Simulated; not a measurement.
**TiAl2: debugging inputs**

This session on TiAl2 sets out to alter the input in ways that users do by mistake, and trace each outcome to its cause.

Method: DFT PBEsol, scalar-relativistic, plane waves, PAW.

1 further run of the same task is left out (for a broken database entry). Runs told in other sessions of the task aren't counted.

## 1. The starting structure

Symmetry: Cmmm, No. 65, orthorhombic system. Conventional cell: a = 3.959 Å, b = 12.094 Å, c = 4.032 Å, α = 90.00°, β = 90.00°, γ = 90.00°. Ti (site symmetry m2m) has 10 Al at 2.68 to 2.92 Å in its first shell of neighbours. Al (site symmetry mmm) has 4 Ti at 2.68 Å and 8 Al at 2.83 to 2.93 Å in its first shell of neighbours. Al (site symmetry m2m) has 6 Al at 2.67 to 2.93 Å and 6 Ti at 2.84 to 2.92 Å in its first shell of neighbours. Around Al (site symmetry mmm) lie 4 Ti at 2.70 Å and 8 Al at 2.83 to 2.91 Å.

As a file:

```
Ti Al
1.0
     1.97955   -6.04720    0.00000
     1.97955    6.04720    0.00000
     0.00000    0.00000    4.03150
Ti Al
2 4
Direct
  0.64900 0.35100 0.00000
  0.35100 0.64900 0.00000
  0.00000 0.00000 0.00000
  0.82400 0.17600 0.50000
  0.17600 0.82400 0.50000
  0.50000 0.50000 0.50000
```

Source of the structure: the Crystallography Open Database. It is taken as it stands there.

## 2. The base input

Input file input.yaml:

```yaml
crystal:
  lattice:
    - [1.97955, -6.0472, 0.0]
    - [1.97955, 6.0472, 0.0]
    - [0.0, 0.0, 4.0315]
  atoms:
    - { symbol: Ti, position: [0.649, 0.351, 0.0] }
    - { symbol: Ti, position: [0.351, 0.649, 0.0] }
    - { symbol: Al, position: [0.0, 0.0, 0.0] }
    - { symbol: Al, position: [0.824, 0.176, 0.5] }
    - { symbol: Al, position: [0.176, 0.824, 0.5] }
    - { symbol: Al, position: [0.5, 0.5, 0.5] }
basis:
  ecutwfc: 420
kpoints:
  mp_grid: { grid: [10, 10, 10] }
hamiltonian:
  xc: pbesol
scf:
  occupations: { method: gaussian, width: 0.1 }
output:
  forces: true
  stress: true
  eigenvalues: true
  populations: true
```

Its results, from an earlier run: -1174.7459 eV/atom at zero smearing, pressure -2.81 GPa, largest force 0.859 eV/Å, no gap on the mesh, in 6 SCF cycles and 14 s.

Besides its fault, a trial may differ from the base in small things (no populations, a cap on cycles, a coarser mesh, a wider smearing) that keep it short.

## 3. Trial 1: the input is changed

input.yaml, as its differences from that of step 2:

```diff
@@ -13,3 +13,3 @@
 basis:
-  ecutwfc: 420
+  ecutwfc: 25
 kpoints:
@@ -20,2 +20,3 @@
   occupations: { method: gaussian, width: 0.1 }
+  max_iter: 58
 output:
@@ -24,2 +25 @@
   eigenvalues: true
-  populations: true
```

Run with:

```sh
$ dft run input.yaml --threads 1 --pin off --max-ram 2560MiB --backend cpu --events-out ev --progress --plain --runs-dir out
```

What it wrote:

```text
Warning: basis.ecutwfc = 25 eV is below the records' recommended 420 eV, and the density's cutoff is lower with it unless basis.ecutrho_ratio is high enough to keep the records' density cutoff: compare with a run at a higher cutoff
Warning: RAYON_NUM_THREADS=1 ignored (pool sized by the plan → 1); use --threads N
Engine: dft, x86_64-unknown-linux-gnu
Pseudopotentials: kind: paw
Pseudopotential: Ti, paw, valence charge 12, recommended cutoff 420 eV (normal), Ti.paw
Pseudopotential: Al, paw, valence charge 3, recommended cutoff 420 eV (normal), Al.paw
Functional definition: PBEsol
  exchange = pbesol_x
  correlation = pbesol_c
Crystal: 6 atoms, lattice volume = 96.520 Å³
Basis set: ecut = 25 eV, 27 PW (Γ), exchange–correlation on 24×24×16 points (8 copies of the dense FFT grid, shifted against one another)
Bands: 23, of which v1, the nominal top of the filled ones, is band 18 counted from 1 (17 counted from 0)
Symmetry: 8 space group operations
Space group: Cmmm (ITA 65), of the structure as read, at distance tolerance 4.6e-5 Å
k-points: 186 of 1000
Non-local potential: Ti, projectors of the file, l = 0: 3, l = 1: 2, l = 2: 3, l = 3: 1
Non-local potential: Al, projectors of the file, l = 0: 2, l = 1: 2, l = 2: 1
PAW form: soft (Blöchl's): semilocal exchange-correlation on the pseudo side does not see the compensation charge
PAW frozen core: Ti, regenerated for the run's functional, and the local potential with it (the file was generated under x = pbe(κ = 0.804, μ = 0.2195149727645171), c = pbe(β = 0.06672455060314922))
PAW frozen core: Al, regenerated for the run's functional, and the local potential with it (the file was generated under x = pbe(κ = 0.804, μ = 0.2195149727645171), c = pbe(β = 0.06672455060314922))
PAW one-centre angular grid: Ti, 590 points (default); XC on 64 Gauss nodes
PAW one-centre angular grid: Al, 110 points (default); XC on 64 Gauss nodes
Initial density: superposition of atomic densities (neutral atoms: chi_scale 0, normalization atom), corrected by the library's trained network
Initial wavefunctions: pseudopotential atomic-orbital guess
Functional: x = pbesol(κ = 0.804, μ = 0.12345679012345678), c = pbesol(β = 0.046)
SCF iter   1: F=—  HF=-6555.954664 eV  |F-HF|=—  |Δ(HF+E_count)|=         —  Δρ=7.61e-1  dr2=7.34e2  ethr=1.77e-3  ⟨swp⟩=1.0  Hψ=5114  notcnv=0
preconditioner: auto → LDOS  [metal: Δε(μ)=0.006 eV  Ē_g=9.696 eV  σ=0.100 eV  W_gap=0.03  n_scr=26 (ndim 8)  ℏωp=21.4 eV  f_vac=0.151  D(μ)=2.46/eV (n_scr^D=14)  β→1.0]
SCF iter   2: F=—  HF=-5956.302324 eV  |F-HF|=—  |Δ(HF+E_count)|=    6.00e2  Δρ=1.36e-1  dr2=5.02e1  ethr=1.77e-3  ⟨swp⟩=1.1  Hψ=5223  notcnv=0
SCF iter   3: F=—  HF=-5920.548839 eV  |F-HF|=—  |Δ(HF+E_count)|=    3.58e1  Δρ=2.42e-2  dr2=1.21e0  ethr=1.77e-3  ⟨swp⟩=1.1  Hψ=5564  notcnv=0
SCF iter   4: F=—  HF=-5919.707375 eV  |F-HF|=—  |Δ(HF+E_count)|=   8.41e-1  Δρ=2.28e-3  dr2=1.09e-2  ethr=1.77e-3  ⟨swp⟩=1.0  Hψ=5095  notcnv=0
SCF iter   5: F=—  HF=-5919.700386 eV  |F-HF|=—  |Δ(HF+E_count)|=   6.99e-3  Δρ=1.96e-4  dr2=1.21e-4  ethr=3.03e-5  ⟨swp⟩=1.7  Hψ=4905  notcnv=0
SCF iter   6: F=—  HF=-5919.700368 eV  |F-HF|=—  |Δ(HF+E_count)|=   1.78e-5  Δρ=2.38e-5  dr2=2.13e-6  ethr=3.36e-7  ⟨swp⟩=2.1  Hψ=6028  notcnv=0
SCF iter   7: F=—  HF=-5919.618760 eV  |F-HF|=—  |Δ(HF+E_count)|=   8.16e-2  Δρ=8.26e-5  dr2=7.95e-6  ethr=2.78e-10  ⟨swp⟩=5.6  Hψ=17128  notcnv=0
SCF iter   8: F=—  HF=-5919.618759 eV  |F-HF|=—  |Δ(HF+E_count)|=   6.03e-7  Δρ=7.41e-5  dr2=6.47e-6  ethr=5.91e-9  ⟨swp⟩=1.0  Hψ=4178  notcnv=0
SCF iter   9: F=—  HF=-5919.618757 eV  |F-HF|=—  |Δ(HF+E_count)|=   2.53e-6  Δρ=1.45e-5  dr2=2.65e-7  ethr=5.91e-9  ⟨swp⟩=2.0  Hψ=5691  notcnv=0  trunc=1
SCF iter  10: F=-5919.618756 eV  HF=-5919.618756 eV  |F-HF|=2.16e-9  |Δ(HF+E_count)|=   1.03e-7  Δρ=2.06e-6  dr2=4.35e-9  ethr=2.78e-10  ⟨swp⟩=3.8  Hψ=10778  notcnv=0
SCF 1 converged in 10 iterations: F = -5919.618756 eV  dr2 = 4.35e-9
SCF converged after 10 iterations
Free energy (F): -5919.618756 eV
Harris-Foulkes:  -5919.618756 eV  (|F-HF|=2.16e-9)
Internal energy: -5919.607751 eV  (E = F + TS)
E sigma→0 (E₀):  -5919.613254 eV
Entropy (-TS):   -0.011005 eV (-1.834 meV/atom)
Fermi energy:    20.886975 eV
--- Per-component energies (eV) ---
  E_band       = -110.470070
  E_kinetic    = 442.561328
  E_local      = -267.152461  (includes V_loc(G=0)·N_el)
  E_nonlocal   = 73.354914
  E_hartree    = 61.746437
  E_xc         = -382.267133
  E_vxc        = -402.342827  (∫ρ·V_xc dr)
  E_paw        = -3632.993034  (= ΣΔE_a)
  E_vpaw       = -79.916793  (= ΣTr[D̂ρ^β])
  E_aug_tail   = -0.467175  (compensation charges beyond the density's cutoff)
  E_ewald      = -2214.745952
  E_core_change = 0.355325  (= ΣΔE_core)
  E_smearing   = -0.011005  (= −TS)
  E_closure    = -0.000000  (closes the sum)
  Σ components = -5919.618756   (vs F -5919.618756, Δ=0.00e0)
--- Forces (eV/Å), atoms counted from 1 ---
  atom   1  Ti    -0.00000000    -3.97792610     0.00000000
  atom   2  Ti     0.00000000     3.97792610     0.00000000
  atom   3  Al    -0.00000000     0.00000000     0.00000000
  atom   4  Al    -0.00000000    -4.52938179     0.00000000
  atom   5  Al     0.00000000     4.52938179     0.00000000
  atom   6  Al    -0.00000000     0.00000000     0.00000000
  max |Σ_I F_I| component: 2.78e-17 eV/Å
--- Stress (GPa, compression-positive) ---
     -764.274202       0.000000      -0.000000
        0.000000    -720.546438       0.000000
       -0.000000       0.000000    -783.724133
  P = ⅓ Tr σ = -756.1816 GPa (-7561.816 kbar)
--- Band table (eV; the first three rows and the last of 186) ---
  k-point 0: bands = ["-92.9839", "-78.6673", "-11.4582", "-9.4947", "-5.7701", "-5.2874", "-1.8794", "-0.8229", "11.5018", "12.6357", "13.3297", "15.5773", "15.6475", "15.9297", "16.8032", "17.5149", "19.9877", "20.3323", "21.2643", "22.0255", "22.3372", "22.8526", "23.8594"]
  k-point 1: bands = ["-95.0301", "-82.6204", "-11.4181", "-11.3568", "-7.9516", "-5.7141", "-5.1803", "-2.8896", "10.9142", "12.0359", "13.1309", "14.5415", "15.3428", "15.8251", "16.2104", "16.8931", "19.9252", "20.1669", "20.7422", "20.9075", "22.5615", "22.6635", "23.0454"]
  k-point 2: bands = ["-97.4151", "-95.7286", "-14.7991", "-13.1290", "-11.7661", "-10.7807", "-7.9378", "-6.0022", "8.4356", "11.8619", "12.8696", "13.0326", "14.2481", "15.5840", "15.6048", "16.1274", "17.0364", "19.4711", "19.7425", "20.1137", "21.6550", "22.6839", "23.5397"]
  k-point 185: bands = ["-87.3127", "-83.5930", "-7.6447", "-5.5156", "-5.0029", "-4.4199", "-1.2944", "-1.1714", "13.0671", "14.2631", "15.2761", "16.4892", "16.8197", "17.0752", "19.4264", "19.6091", "19.7298", "22.2031", "22.8975", "23.1491", "25.4477", "26.9012", "29.2080"]
```

It took 1.3 s on 1 thread of Intel Xeon 6975P-C (Granite Rapids), shared host; peak memory 0.35 GiB.

Cause: The run finishes without an error. The fault is a cutoff meant in rydberg typed as eV. A bare number is read in eV; 1 Ry is 13.606 eV. It gives an energy at zero smearing 188 eV per atom above the sound run's, a pressure of -756.2 GPa against -2.8 and a largest force of 4.53 eV/Å against 0.86. Remedy: a cutoff in eV, here the recommended one.

## 4. Trial 2: an altered input

input.yaml, as its differences from that of step 2:

```diff
@@ -15,3 +15,3 @@
 kpoints:
-  mp_grid: { grid: [10, 10, 10] }
+  mp_grid: { grid: [1, 1, 1] }
 hamiltonian:
@@ -24,2 +24 @@
   eigenvalues: true
-  populations: true
```

Run with:

```sh
$ dft run input.yaml --threads 1 --pin off --max-ram 2560MiB --backend cpu --events-out ev --progress --plain --runs-dir out
```

What it wrote:

```text
Warning: RAYON_NUM_THREADS=1 ignored (pool sized by the plan → 1); use --threads N
Engine: dft, x86_64-unknown-linux-gnu
Pseudopotentials: kind: paw
Pseudopotential: Ti, paw, valence charge 12, recommended cutoff 420 eV (normal), Ti.paw
Pseudopotential: Al, paw, valence charge 3, recommended cutoff 420 eV (normal), Al.paw
Functional definition: PBEsol
  exchange = pbesol_x
  correlation = pbesol_c
Crystal: 6 atoms, lattice volume = 96.520 Å³
Basis set: ecut = 420 eV, 1899 PW (Γ), exchange–correlation on 90×90×54 points (8 copies of the dense FFT grid, shifted against one another)
Bands: 24, of which v1, the nominal top of the filled ones, is band 18 counted from 1 (17 counted from 0)
Symmetry: 8 space group operations
Space group: Cmmm (ITA 65), of the structure as read, at distance tolerance 4.6e-5 Å
k-points: 1
Non-local potential: Ti, projectors of the file, l = 0: 3, l = 1: 2, l = 2: 3, l = 3: 1
Non-local potential: Al, projectors of the file, l = 0: 2, l = 1: 2, l = 2: 1
PAW form: soft (Blöchl's): semilocal exchange-correlation on the pseudo side does not see the compensation charge
PAW frozen core: Ti, regenerated for the run's functional, and the local potential with it (the file was generated under x = pbe(κ = 0.804, μ = 0.2195149727645171), c = pbe(β = 0.06672455060314922))
PAW frozen core: Al, regenerated for the run's functional, and the local potential with it (the file was generated under x = pbe(κ = 0.804, μ = 0.2195149727645171), c = pbe(β = 0.06672455060314922))
PAW one-centre angular grid: Ti, 590 points (default); XC on 64 Gauss nodes
PAW one-centre angular grid: Al, 110 points (default); XC on 64 Gauss nodes
Initial density: superposition of atomic densities (neutral atoms: chi_scale 0, normalization atom), corrected by the library's trained network
Initial wavefunctions: pseudopotential atomic-orbital guess
Functional: x = pbesol(κ = 0.804, μ = 0.12345679012345678), c = pbesol(β = 0.046)
SCF iter   1: F=—  HF=-7043.121839 eV  |F-HF|=—  |Δ(HF+E_count)|=         —  Δρ=4.04e-2  dr2=1.21e0  ethr=1.77e-3  ⟨swp⟩=6.0  Hψ=116  notcnv=0
preconditioner: auto → Resta (q_TF=auto, 2.315 Å⁻¹)  ε∞=16.2  [insulator: Δε(μ)=1.028 eV  Ē_g=4.335 eV  σ=0.100 eV  W_gap=1.00  n_scr=26 (ndim 8)  ℏωp=16.9 eV  f_vac=0.000  D(μ)=0.00/eV (n_scr^D=0)  ε∞_Penn≈16.2]
SCF iter   2: F=—  HF=-7042.981169 eV  |F-HF|=—  |Δ(HF+E_count)|=   1.41e-1  Δρ=2.21e-2  dr2=3.49e-1  ethr=1.77e-3  ⟨swp⟩=2.0  Hψ=34  notcnv=0
SCF iter   3: F=—  HF=-7042.924859 eV  |F-HF|=—  |Δ(HF+E_count)|=   5.63e-2  Δρ=3.05e-3  dr2=1.05e-2  ethr=9.69e-4  ⟨swp⟩=2.0  Hψ=34  notcnv=0  defer=1
SCF iter   4: F=—  HF=-7042.923697 eV  |F-HF|=—  |Δ(HF+E_count)|=   1.16e-3  Δρ=7.92e-4  dr2=5.97e-4  ethr=2.91e-5  ⟨swp⟩=2.0  Hψ=32  notcnv=0
automatic band count: iteration 4 solves 23 bands in place of 24: the levels show a gap, and the empty bands left out lie too high to hold charge; the band table lists the bands solved (type scf.n_extra_bands for more)
SCF iter   5: F=—  HF=-7042.923607 eV  |F-HF|=—  |Δ(HF+E_count)|=   8.99e-5  Δρ=1.76e-4  dr2=3.37e-5  ethr=1.66e-6  ⟨swp⟩=2.0  Hψ=29  notcnv=0
SCF iter   6: F=—  HF=-7042.923688 eV  |F-HF|=—  |Δ(HF+E_count)|=   8.06e-5  Δρ=3.26e-5  dr2=9.08e-7  ethr=9.35e-8  ⟨swp⟩=3.0  Hψ=47  notcnv=0
SCF iter   7: F=-7042.923687 eV  HF=-7042.923687 eV  |F-HF|=2.66e-8  |Δ(HF+E_count)|=   2.45e-7  Δρ=7.56e-6  dr2=4.65e-8  ethr=2.78e-10  ⟨swp⟩=6.0  Hψ=96  notcnv=0
SCF 1 converged in 7 iterations: F = -7042.923687 eV  dr2 = 4.65e-8
SCF converged after 7 iterations
Free energy (F): -7042.923687 eV
Harris-Foulkes:  -7042.923687 eV  (|F-HF|=2.66e-8)
Internal energy: -7042.923687 eV  (E = F + TS)
E sigma→0 (E₀):  -7042.923687 eV
Fermi energy:    10.129492 eV
--- Per-component energies (eV) ---
  E_band       = -316.093866
  E_kinetic    = 645.992696
  E_local      = -2331.226492  (includes V_loc(G=0)·N_el)
  E_nonlocal   = 61.195983
  E_hartree    = 1013.833556
  E_xc         = -352.468872
  E_vxc        = -361.641037  (∫ρ·V_xc dr)
  E_paw        = -3865.860158  (= ΣΔE_a)
  E_vpaw       = -358.086412  (= ΣTr[D̂ρ^β])
  E_aug_tail   = 0.000226  (compensation charges beyond the density's cutoff)
  E_ewald      = -2214.745952
  E_core_change = 0.355325  (= ΣΔE_core)
  E_smearing   = -0.000000  (= −TS)
  E_closure    = -0.000000  (closes the sum)
  Σ components = -7042.923687   (vs F -7042.923687, Δ=0.00e0)
--- Forces (eV/Å), atoms counted from 1 ---
  atom   1  Ti    -0.00000000     2.17643558     0.00000000
  atom   2  Ti    -0.00000000    -2.17643558     0.00000000
  atom   3  Al     0.00000000     0.00000000     0.00000000
  atom   4  Al    -0.00000000     1.67295983     0.00000000
  atom   5  Al    -0.00000000    -1.67295983     0.00000000
  atom   6  Al    -0.00000000     0.00000000     0.00000000
  max |Σ_I F_I| component: 7.38e-25 eV/Å
--- Stress (GPa, compression-positive) ---
       17.356974       0.000000      -0.000000
        0.000000     -27.025668       0.000000
       -0.000000       0.000000       4.359402
  P = ⅓ Tr σ = -1.7698 GPa (-17.698 kbar)
--- Band table (eV) ---
  k-point 0: bands = ["-46.1788", "-46.1613", "-22.7412", "-22.7197", "-22.5907", "-22.5360", "-22.4893", "-22.3654", "0.0973", "4.0654", "4.1914", "7.7682", "8.1855", "8.4013", "8.4121", "9.4068", "9.5641", "9.6433", "10.6157", "10.8426", "11.0035", "11.0134", "11.6963"]
```

Run time: 0.56 s. Hardware: 1 thread of Intel Xeon 6975P-C (Granite Rapids), shared host; peak memory 0.37 GiB.

**Diagnosis.** The run finishes without an error. The fault is one k-point for a metal. One point can't sample a Fermi surface. It gives an energy at zero smearing 925 meV per atom above the sound run's, a pressure of -1.8 GPa against -2.8, a largest force of 2.18 eV/Å against 0.86 and a gap of 0.97 eV where the sound run has none. Remedy: a converged mesh.

[end of part 1 of 2]
